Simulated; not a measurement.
# MgB2: response to strain

Aim: deform MgB2 (zz strain of -1 %) and compute stress, forces and field gradients with LAPW, PAW and all-electron datasets made for the crystal.

Computed with an electronic-structure code (DFT LDA, scalar-relativistic, unless a step's input says otherwise).

**1. The starting structure**

Symmetry: P6/mmm, No. 191, hexagonal system. The conventional cell has a = 3.085 Å, b = 3.085 Å, c = 3.523 Å, α = 90.00°, β = 90.00°, γ = 120.00°. Mg (site symmetry 6/mmm) is surrounded by 12 B at 2.51 Å. B (site symmetry -6m2) is surrounded by 3 B at 1.78 Å and 6 Mg at 2.51 Å.

Coordinates:

```
CELL_PARAMETERS angstrom
3.08500 0.00000 0.00000
-1.54250 2.67169 0.00000
0.00000 0.00000 3.52300
ATOMIC_POSITIONS crystal
Mg 0.00000 0.00000 0.00000
B 0.33333 0.66667 0.50000
B 0.66667 0.33333 0.50000
```

Atoms are numbered in the order of the input: Mg1, B2, B3.

**2. The deformed structure**

Space group P6/mmm before, P6/mmm after.

**3. All-electron LAPW**

File input.yaml:

```yaml
crystal:
  lattice:
    - [3.0850007055, 0.0, 0.0]
    - [-1.5425003528, 2.6716889817, 0.0]
    - [0.0, 0.0, 3.48777]
  atoms:
    - { symbol: Mg, position: [0.0, 0.0, 0.0] }
    - { symbol: B, position: [0.3333333333, 0.6666666667, 0.5] }
    - { symbol: B, position: [0.6666666667, 0.3333333333, 0.5] }
kpoints:
  mp_grid: { grid: [12, 12, 9] }
  band_path:
    path:
      - [0.0, 0.0, 0.0]
      - [0.5, 0.0, 0.0]
      - [0.3333333333, 0.3333333333, 0.0]
      - [0.0, 0.0, 0.0]
      - [0.0, 0.0, 0.5]
      - [0.5, 0.0, 0.5]
      - [0.3333333333, 0.3333333333, 0.5]
      - [0.0, 0.0, 0.5]
      - [0.5, 0.0, 0.5]
    npoints: 5
scf:
  occupations: { method: fermi_dirac, width: 0.05 }
hamiltonian:
  xc: lda
  pseudopotentials: { kind: all_electron, lapw: { basis_error: 0.0005 } }
output:
  forces: true
  stress: true
  eigenvalues: true
```

On the command line:

```sh
$ dft run input.yaml --threads 1 --pin off --max-ram 6144MiB --backend cpu --events-out ev --progress --plain --runs-dir out
```

Output (excerpt; [...] marks lines left out):

```text
LAPW: plane waves up to 9.305 Å⁻¹, error target 5.0e-4 eV per atom; small_component_spin mean_spin; B in spheres of 0.891 Å, 5 of its electrons in bands, Dirac shells []; Mg in spheres of 1.085 Å, 10 of its electrons in bands, Dirac shells []
[...]
Pseudopotentials: kind: all_electron
Pseudopotential: Mg, LAPW, valence charge 10, Koelling and Harmon's equation, gaussian nucleus
Pseudopotential: B, LAPW, valence charge 5, Koelling and Harmon's equation, gaussian nucleus
Functional definition: SPW92
[...]
Crystal: 3 atoms, lattice volume = 28.747 Å³
Basis set: ecut = 329.9126764489189 eV, 389 PW (Γ), exchange–correlation at level 2
Bands: 14, of which v1, the nominal top of the filled ones, is band 10 counted from 1 (9 counted from 0)
Symmetry: 24 space group operations
Space group: P6/mmm (ITA 191), of the structure as read, at distance tolerance 3.1e-5 Å
k-points: 95 of 1296
[...]
SCF iter   1: F=—  HF=-6771.625276 eV  |F-HF|=—  |Δ(HF+E_count)|=         —  Δρ=8.75e-2  dr2=4.18e0  ethr=2.09e-2  ⟨swp⟩=2.0  Hψ=9614  notcnv=0
[...]
SCF iter   7: F=-6769.843299 eV  HF=-6769.843299 eV  |F-HF|=8.07e-8  |Δ(HF+E_count)|=   5.79e-6  Δρ=1.25e-5  dr2=8.26e-8  ethr=7.23e-8  ⟨swp⟩=3.0  Hψ=3542  notcnv=0
[...]
NSCF: frozen V_eff on 41 k-points
SCF converged after 7 iterations
Free energy (F): -6769.843299 eV
[...]
E sigma→0 (E₀):  -6769.841292 eV
Entropy (-TS):   -0.004013 eV (-1.338 meV/atom)
Fermi energy:    9.019175 eV
[...]
--- Forces (eV/Å), atoms counted from 1 ---
  atom   1  Mg     0.00000000    -0.00000000     0.00000000
  atom   2  B     -0.00000000    -0.00000000    -0.00000000
  atom   3  B      0.00000000     0.00000000     0.00000000
[...]
--- Stress (GPa, compression-positive) ---
       -7.889583       0.000000       0.000000
        0.000000      -7.889583       0.000000
        0.000000       0.000000      -4.119381
  P = ⅓ Tr σ = -6.6328 GPa (-66.328 kbar)
--- Band table (eV; the first three rows and the last of 95) ---
  k-point 0: bands = ["-160.9612", "-160.9468", "-65.3649", "-32.7792", "-32.7792", "-32.7731", "-3.2817", "6.2230", "9.3619", "9.3619", "10.9058", "15.2594", "15.2594", "17.2097"]
[...]
```

It took 8 s on 1 thread of Intel Xeon 6975P-C (Granite Rapids), shared host; peak memory 0.38 GiB.

In short: pressure -6.63 GPa; no gap.

**4. PAW with frozen cores**

File input.yaml:

```yaml
crystal:
  lattice:
    - [3.0850007055, 0.0, 0.0]
    - [-1.5425003528, 2.6716889817, 0.0]
    - [0.0, 0.0, 3.48777]
  atoms:
    - { symbol: Mg, position: [0.0, 0.0, 0.0] }
    - { symbol: B, position: [0.3333333333, 0.6666666667, 0.5] }
    - { symbol: B, position: [0.6666666667, 0.3333333333, 0.5] }
kpoints:
  mp_grid: { grid: [12, 12, 9] }
scf:
  occupations: { method: fermi_dirac, width: 0.05 }
hamiltonian:
  xc: lda
  pseudopotentials: { kind: paw }
output:
  forces: true
  stress: true
  eigenvalues: true
  efg: { contact_densities: true }
```

On the command line:

```sh
$ dft run input.yaml --threads 1 --pin off --max-ram 6144MiB --backend cpu --events-out ev --progress --plain --runs-dir out
```

Output (excerpt; [...] marks lines left out):

```text
[...]
Pseudopotentials: kind: paw
Pseudopotential: Mg, paw, valence charge 10, recommended cutoff 420 eV (normal)
Pseudopotential: B, paw, valence charge 3, recommended cutoff 420 eV (normal)
[... 1 set-up line as earlier in the session ...]
[...]
Crystal: 3 atoms, lattice volume = 28.747 Å³
Basis set: ecut = 420 eV, 563 PW (Γ)
Bands: 12, of which v1, the nominal top of the filled ones, is band 8 counted from 1 (7 counted from 0)
[... 2 set-up lines as earlier in the session ...]
k-points: 95 of 1296
[...]
SCF iter   1: F=—  HF=-2201.585300 eV  |F-HF|=—  |Δ(HF+E_count)|=         —  Δρ=6.53e-3  dr2=4.98e-3  ethr=1.77e-3  ⟨swp⟩=5.3  Hψ=6195  notcnv=0
[...]
SCF iter   6: F=-2201.580862 eV  HF=-2201.580862 eV  |F-HF|=1.67e-8  |Δ(HF+E_count)|=   1.99e-7  Δρ=1.54e-5  dr2=5.76e-8  ethr=6.25e-10  ⟨swp⟩=3.6  Hψ=4288  notcnv=0
[...]
--- Stress (GPa, compression-positive) ---
       -7.866827       0.000000       0.000000
        0.000000      -7.866827       0.000000
        0.000000       0.000000      -4.157252
  P = ⅓ Tr σ = -6.6303 GPa (-66.303 kbar)
--- PAW observables at the nuclei: V_zz in 10²¹ V/m², potentials from the cell's mean, atoms counted from 1 ---
  atom   1  Mg V_zz =    -0.241410   η = 0.0000   by run symmetry: allowed
            electrostatic potential = -1102.577639 V   contact ρ = 7714.432168 e/Å³
  atom   2  B  V_zz =    +1.742712   η = 0.0000   by run symmetry: allowed
            electrostatic potential = -326.032299 V   contact ρ = 475.834073 e/Å³
  atom   3  B  V_zz =    +1.742712   η = 0.0000   by run symmetry: allowed
            electrostatic potential = -326.032299 V   contact ρ = 475.834073 e/Å³
--- Band table (eV; the first three rows and the last of 95) ---
  k-point 0: bands = ["-65.3271", "-32.7494", "-32.7494", "-32.7412", "-3.2400", "6.2671", "9.4072", "9.4072", "10.9481", "15.3029", "15.3029", "17.2504"]
[...]
```

It took 1.5 s on 1 thread of Intel Xeon 6975P-C (Granite Rapids), shared host; peak memory 0.39 GiB.

Read from it: pressure -6.63 GPa; no gap; Vzz Mg1 -0.24 (η = 0.00), B2 1.74 (η = 0.00) (10²¹ V/m²).

**5. Datasets made for this crystal**

Changes to input.yaml since step 4:

```diff
@@ -15,3 +15,3 @@
   xc: lda
-  pseudopotentials: { kind: paw }
+  pseudopotentials: { kind: all_electron, datasets: crystal }
 output:
```

On the command line:

```sh
$ dft run input.yaml --threads 1 --pin off --max-ram 6144MiB --backend cpu --events-out ev --progress --plain --runs-dir out
```

Output (excerpt; [...] marks lines left out):

```text
[...]
[... 1 set-up line as earlier in the session ...]
Pseudopotential: Mg, paw, valence charge 10, recommended cutoff 320 eV (normal), Koelling and Harmon's equation, gaussian nucleus
Pseudopotential: B, paw, valence charge 3, recommended cutoff 320 eV (normal), Koelling and Harmon's equation, gaussian nucleus
[... 1 set-up line as earlier in the session ...]
[...]
Crystal: 3 atoms, lattice volume = 28.747 Å³
Basis set: ecut = 320 eV, 365 PW (Γ)
Bands: 8, of which v1, the nominal top of the filled ones, is band 4 counted from 1 (3 counted from 0)
[... 2 set-up lines as earlier in the session ...]
k-points: 95 of 1296
[...]
SCF iter   1: F=—  HF=-6771.114885 eV  |F-HF|=—  |Δ(HF+E_count)|=         —  Δρ=9.18e-2  dr2=4.12e0  ethr=5.04e-2  ⟨swp⟩=2.1  Hψ=4315  notcnv=0
[...]
  atom   3  B      0.00000000     0.00000000    -0.00000000
[...]
--- Stress (GPa, compression-positive) ---
       -7.893322       0.000000       0.000000
        0.000000      -7.893322       0.000000
        0.000000       0.000000      -4.120295
  P = ⅓ Tr σ = -6.6356 GPa (-66.356 kbar)
  It holds what live shells' own plane waves past their cutoff add
--- PAW observables at the nuclei: V_zz in 10²¹ V/m², potentials from the cell's mean, atoms counted from 1 ---
  atom   1  Mg V_zz =    -0.240219   η = 0.0000   by run symmetry: allowed
            electrostatic potential = -1100.621785 V   contact ρ = 7718.700107 e/Å³
  atom   2  B  V_zz =    +1.761338   η = 0.0000   by run symmetry: allowed
            electrostatic potential = -324.057819 V   contact ρ = 475.864775 e/Å³
  atom   3  B  V_zz =    +1.761338   η = 0.0000   by run symmetry: allowed
            electrostatic potential = -324.057819 V   contact ρ = 475.864775 e/Å³
--- Band table (eV; the first three rows and the last of 95) ---
  k-point 0: bands = ["-3.2818", "6.2229", "9.3615", "9.3615", "10.9058", "15.2591"]
[...]
```

It took 4.4 s on 1 thread of Intel Xeon 6975P-C (Granite Rapids), shared host; peak memory 0.46 GiB.

This run gives: pressure -6.64 GPa; no gap; Vzz Mg1 -0.24 (η = 0.00), B2 1.76 (η = 0.00) (10²¹ V/m²).

**6. Stress and forces compared**

Stress (GPa, compression positive):

| method | xx | yy | zz | yz | xz | xy |
| --- | --- | --- | --- | --- | --- | --- |
| LAPW | -7.89 | -7.89 | -4.12 | 0.00 | 0.00 | 0.00 |
| PAW | -7.87 | -7.87 | -4.16 | 0.00 | 0.00 | 0.00 |
| crystal datasets | -7.89 | -7.89 | -4.12 | 0.00 | 0.00 | 0.00 |

| method | pressure (GPa) | Vzz Mg1 (10²¹ V/m²) | Vzz B2 (10²¹ V/m²) | SCF cycles, all passes |
| --- | --- | --- | --- | --- |
| LAPW | -6.63 | – | – | 7 |
| PAW | -6.63 | -0.24 | 1.74 | 6 |
| crystal datasets | -6.64 | -0.24 | 1.76 | 7 |

**7. What came out**

| quantity | value |
| --- | --- |
| pressure | LAPW -6.63, PAW -6.63, crystal datasets -6.64 GPa |
| largest shear or deviatoric stress (LAPW) | 2.51 GPa |

**Reading.** The largest part of the stress beyond the pressure is 2.51 GPa in size, in the zz component; the atoms are carried along and not relaxed. No run of the undeformed cell stands beside it, so the pressure holds what the given cell had before the change. PAW: stress within 0.04 GPa of LAPW. Crystal datasets: stress within 0.01 GPa of LAPW.
